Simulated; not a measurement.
# CH₃AlSSe: a spread of methods and bases, part 2 of 2

Gaussian basis; the settings change from run to run. The steps go on from the part before.

## 7. r2SCANh/def2-TZVPP

Options: density fitting with cc-pVTZ-jkfit.

The input, in.yaml:

```yaml
crystal:
  periodic: [false, false, false]
  atoms:
    - {symbol: Al, position_ang: [-0.643215, 1.026831, 0.473445]}
    - {symbol: C, position_ang: [0.340690, -0.640521, 0.096048]}
    - {symbol: S, position_ang: [0.156448, -0.800848, 1.738255]}
    - {symbol: Se, position_ang: [1.191969, -1.865099, -0.966326]}
    - {symbol: H, position_ang: [0.227442, 2.339289, 0.619943]}
    - {symbol: H, position_ang: [-2.203360, 0.995845, 0.214416]}
    - {symbol: H, position_ang: [0.991226, -1.123596, -2.221381]}
basis:
  gaussian: {orbitals: def2-TZVPP, fitting: {mean_field: cc-pVTZ-jkfit}}
hamiltonian: {xc: {name: r2SCANh}}
output: {forces: true}
```

Run with:

```sh
$ dft run in.yaml --threads 2 --pin off --events-out ev --progress --plain --max-ram 4352MiB
```

Log, cut to the lines that bear on the results:

```text
Functional definition: r2SCANh
  name "r2SCANh"
  cite "Bursch, Neugebauer, Ehlert & Grimme, J. Chem. Phys. 156, 134105 (2022) doi:10.1063/5.0086040"
  cite "Furness, Kaplan, Ning, Perdew & Sun, J. Phys. Chem. Lett. 11, 8208 (2020) doi:10.1021/acs.jpclett.0c02405"
  cite "Furness, Kaplan, Ning, Perdew & Sun, J. Phys. Chem. Lett. 11, 9248 (2020) doi:10.1021/acs.jpclett.0c03077"
  parent r2scan
[...]
618 factors; integrals over basis functions are off by at most 1.3e0 eV
[...]
mean field -83865.52159947 eV, -3082.0010726883 hartree, gradient 1.6e-5 eV, S^2 0.000000; 0 other end points of the search recorded, 0 dependent functions left out
[...]
reference -83865.52161148 eV, -3082.0010731295 hartree; 36, 36 occupied and 169, 169 virtual orbitals, 618 factors
Total energy: -83865.52161148 eV, -3082.0010731295 hartree
Atom 0 at    -0.643215     1.026831     0.473445 Å, force    -0.001850     0.000339     0.012816 eV/Å
Atom 1 at     0.340690    -0.640521     0.096048 Å, force    -0.043270     0.099713    -0.079335 eV/Å
Atom 2 at     0.156448    -0.800848     1.738255 Å, force    -0.009999    -0.014455     0.107489 eV/Å
Atom 3 at     1.191969    -1.865099    -0.966326 Å, force     0.022412    -0.012398    -0.088299 eV/Å
Atom 4 at     0.227442     2.339289     0.619943 Å, force    -0.038252    -0.044944    -0.012791 eV/Å
Atom 5 at    -2.203360     0.995845     0.214416 Å, force     0.059522     0.009240     0.004196 eV/Å
Atom 6 at     0.991226    -1.123596    -2.221381 Å, force     0.011436    -0.037495     0.055924 eV/Å
Dipole moment:     0.219196    -0.293880    -0.343334 e Å
```

It took 8 s on 2 threads of Arm Neoverse V1, shared host; peak memory 0.37 GiB.

Largest force 0.135 eV/Å, dipole 2.41 D.

## 8. PBE/def2-TZVPP

This run has D4 dispersion, the search for lower states set to off.

Edit in.yaml of step 7 so:

```diff
@@ -11,4 +11,4 @@
 basis:
-  gaussian: {orbitals: def2-TZVPP, fitting: {mean_field: cc-pVTZ-jkfit}}
-hamiltonian: {xc: {name: r2SCANh}}
-output: {forces: true}
+  gaussian: {orbitals: def2-TZVPP}
+hamiltonian: {xc: {name: PBE}, dispersion: d4}
+scf: {lower_state_search: off}
```

The command is unchanged.

Log, cut to the lines that bear on the results:

```text
Functional definition: PBE
  name "PBE"
  cite "Perdew, Burke & Ernzerhof, Phys. Rev. Lett. 77, 3865 (1996) doi:10.1103/PhysRevLett.77.3865"
  parent pbe
[...]
1297 factors; their error is unknown
[...]
mean field -83848.64071679 eV, -3081.3807116922 hartree, gradient 2.0e-6 eV, S^2 0.000000; 0 other end points of the search recorded, 0 dependent functions left out
reference -83848.64076127 eV, -3081.3807133267 hartree; 36, 36 occupied and 169, 169 virtual orbitals, 1297 factors
Total energy: -83848.85242904 eV, -3081.3884919737 hartree
Checks for a lower state left out: stability, starts, cluster_reference, orbital_swaps, neighbouring_geometries, increment
```

It took 1.9 s on 2 threads of Arm Neoverse V1, shared host; peak memory 0.26 GiB.

## 9. revPBE/cc-pVTZ-DK

Options: coordinates scaled by 1.12, the search for lower states set to off.

The input, in.yaml:

```yaml
crystal:
  periodic: [false, false, false]
  atoms:
    - {symbol: Al, position_ang: [-0.720401, 1.150051, 0.530258]}
    - {symbol: C, position_ang: [0.381572, -0.717383, 0.107573]}
    - {symbol: S, position_ang: [0.175221, -0.896950, 1.946846]}
    - {symbol: Se, position_ang: [1.335006, -2.088911, -1.082285]}
    - {symbol: H, position_ang: [0.254736, 2.620004, 0.694337]}
    - {symbol: H, position_ang: [-2.467764, 1.115347, 0.240146]}
    - {symbol: H, position_ang: [1.110174, -1.258428, -2.487946]}
basis:
  gaussian: {orbitals: cc-pVTZ-DK}
hamiltonian: {xc: {name: revPBE}}
scf: {lower_state_search: off}
output: {forces: true}
```

Same command.

Log, cut to the lines that bear on the results:

```text
Functional definition: revPBE
  name "revPBE"
  cite "Zhang & Yang, Phys. Rev. Lett. 80, 890 (1998) doi:10.1103/PhysRevLett.80.890"
  cite "Perdew, Burke & Ernzerhof, Phys. Rev. Lett. 77, 3865 (1996) doi:10.1103/PhysRevLett.77.3865"
[...]
1261 factors; their error is unknown
[...]
mean field -84672.43072083 eV, -3111.6544359556 hartree, gradient 9.4e-6 eV, S^2 0.000000; 0 other end points of the search recorded, 0 dependent functions left out
[...]
reference -84672.43077928 eV, -3111.6544381035 hartree; 36, 36 occupied and 147, 147 virtual orbitals, 1261 factors
Total energy: -84672.43077928 eV, -3111.6544381035 hartree
Relativity: scalar
Atom 0 at    -0.720401     1.150051     0.530258 Å, force     0.302877    -0.538280    -0.032295 eV/Å
Atom 1 at     0.381572    -0.717383     0.107573 Å, force    -0.260959    -0.094172     1.868259 eV/Å
Atom 2 at     0.175221    -0.896950     1.946846 Å, force     0.233625     0.654462    -3.584876 eV/Å
Atom 3 at     1.335006    -2.088911    -1.082285 Å, force    -1.235513     2.333179    -0.303794 eV/Å
Atom 4 at     0.254736     2.620004     0.694337 Å, force    -0.877583    -1.371786    -0.146548 eV/Å
Atom 5 at    -2.467764     1.115347     0.240146 Å, force     1.612698     0.004693     0.269314 eV/Å
Atom 6 at     1.110174    -1.258428    -2.487946 Å, force     0.224854    -0.988096     1.929939 eV/Å
Dipole moment:     0.151080    -0.171215    -0.341312 e Å
Checks for a lower state left out: stability, starts, cluster_reference, orbital_swaps, neighbouring_geometries, increment
```

Wall time 2.7 s (2 threads of Arm Neoverse V1, shared host).

Largest force 3.652 eV/Å, dipole 1.97 D.

## 10. PBE-QIDH/def2-TZVPD

Options: a grid of angular degree 23, a point charge of 1.00 e beside it, high accuracy, the search for lower states set to light.

The input, in.yaml:

```yaml
crystal:
  periodic: [false, false, false]
  atoms:
    - {symbol: Al, position_ang: [-0.643215, 1.026831, 0.473445]}
    - {symbol: C, position_ang: [0.340690, -0.640521, 0.096048]}
    - {symbol: S, position_ang: [0.156448, -0.800848, 1.738255]}
    - {symbol: Se, position_ang: [1.191969, -1.865099, -0.966326]}
    - {symbol: H, position_ang: [0.227442, 2.339289, 0.619943]}
    - {symbol: H, position_ang: [-2.203360, 0.995845, 0.214416]}
    - {symbol: H, position_ang: [0.991226, -1.123596, -2.221381]}
basis:
  gaussian: {orbitals: def2-TZVPD, final_grid: {core_spheres: 8, valence_spheres: 7, degree: 23}, point_charges: [{charge: 1.00, position_ang: [4.734, 0.955, 0.020]}]}
hamiltonian: {xc: {name: PBE-QIDH}}
accuracy: high
scf: {lower_state_search: light}
output: {forces: true}
```

Same command.

Log, cut to the lines that bear on the results:

```text
Functional definition: PBE-QIDH
  name "PBE-QIDH"
  cite "Brémond, Sancho-García, Pérez-Jiménez & Adamo, J. Chem. Phys. 141, 031101 (2014) doi:10.1063/1.4890314"
  cite "Perdew, Burke & Ernzerhof, Phys. Rev. Lett. 77, 3865 (1996) doi:10.1103/PhysRevLett.77.3865"
[...]
3373 factors; integrals over basis functions are off by at most 4.8e-9 eV
[...]
mean field -83831.63703028 eV, -3080.7558377384 hartree, gradient 8.9e-8 eV, S^2 0.000000; 0 other end points of the search recorded, 0 dependent functions left out
20 core orbitals not correlated: weight in the atoms' cores, before any rotation towards them, 1.000 or more for the frozen orbitals, at most 0.000 for the correlated occupied ones
reference -83831.63703230 eV, -3080.7558378127 hartree; 16, 16 occupied and 174, 174 virtual orbitals, 3373 factors
second order -21.05688833 eV of doubles, -0.00000000 eV of singles
[...]
Total energy: -83838.65599508 eV, -3081.0137799372 hartree
Atom 0 at    -0.643215     1.026831     0.473445 Å, force    -0.436782     0.115900    -0.038066 eV/Å
Atom 1 at     0.340690    -0.640521     0.096048 Å, force     0.059446     0.074233     0.212755 eV/Å
Atom 2 at     0.156448    -0.800848     1.738255 Å, force     0.080068    -0.031023    -0.193704 eV/Å
Atom 3 at     1.191969    -1.865099    -0.966326 Å, force     0.072692     0.081764    -0.187041 eV/Å
Atom 4 at     0.227442     2.339289     0.619943 Å, force     0.138307    -0.093129    -0.017170 eV/Å
Atom 5 at    -2.203360     0.995845     0.214416 Å, force     0.211306     0.007987     0.037049 eV/Å
Atom 6 at     0.991226    -1.123596    -2.221381 Å, force    -0.005927    -0.126447     0.168286 eV/Å
Dipole moment:    -0.179231    -0.349294    -0.275842 e Å
```

Wall time 53 s (2 threads of Arm Neoverse V1, shared host); peak memory 1.3 GiB.

Largest force 0.453 eV/Å, dipole 2.30 D.

## 11. The runs in one table

| level | charge | multiplicity | geometry | functions | energy (eV) | time |
| --- | --- | --- | --- | --- | --- | --- |
| r2SCANh/6-31G | 0 | 1 | shaken | 70 | -83850.507 | 2.9 s |
| MP2/6-31G | 1 | 2 | shaken | 70 | -83766.785 | 3.3 s |
| PBE0/def2-SVPD | 0 | 1 | relaxed | 136 | -83837.180 | 3.2 s |
| B97M-V/def2-TZVPD | 0 | 1 | relaxed | 210 | -83852.199 | 22 s |
| wB97X-V/def2-mTZVP | -1 | 2 | relaxed | 108 | -83859.153 | 13 s |
| r2SCANh/def2-TZVPP | 0 | 1 | relaxed | 205 | -83865.522 | 8 s |
| PBE/def2-TZVPP | 0 | 1 | relaxed | 205 | -83848.852 | 1.9 s |
| revPBE/cc-pVTZ-DK | 0 | 1 | scaled | 183 | -84672.431 | 2.7 s |
| PBE-QIDH/def2-TZVPD | 0 | 1 | relaxed, point charge | 210 | -83838.656 | 53 s |

## 12. What came out

The summary covers parts 1 to 2.

| quantity | value |
| --- | --- |
| runs | 9 |
| quickest | PBE/def2-TZVPP, 1.9 s |
| slowest | PBE-QIDH/def2-TZVPD, 53 s |
| spread of total energies, same state and geometry | 28.3 eV |
| dipole, same state and geometry | 2.41 to 2.47 D |

In words: Run time spans a factor of 27, from PBE/def2-TZVPP to PBE-QIDH/def2-TZVPD. The jobs differ in tasks and options as well as level. At the PBE0-D4/def2-TZVP geometry and in the same state, runs without warnings or point charges leave forces up to 0.17 eV/Å (B97M-V/def2-TZVPD), against 4.6 eV/Å where the atoms were moved.
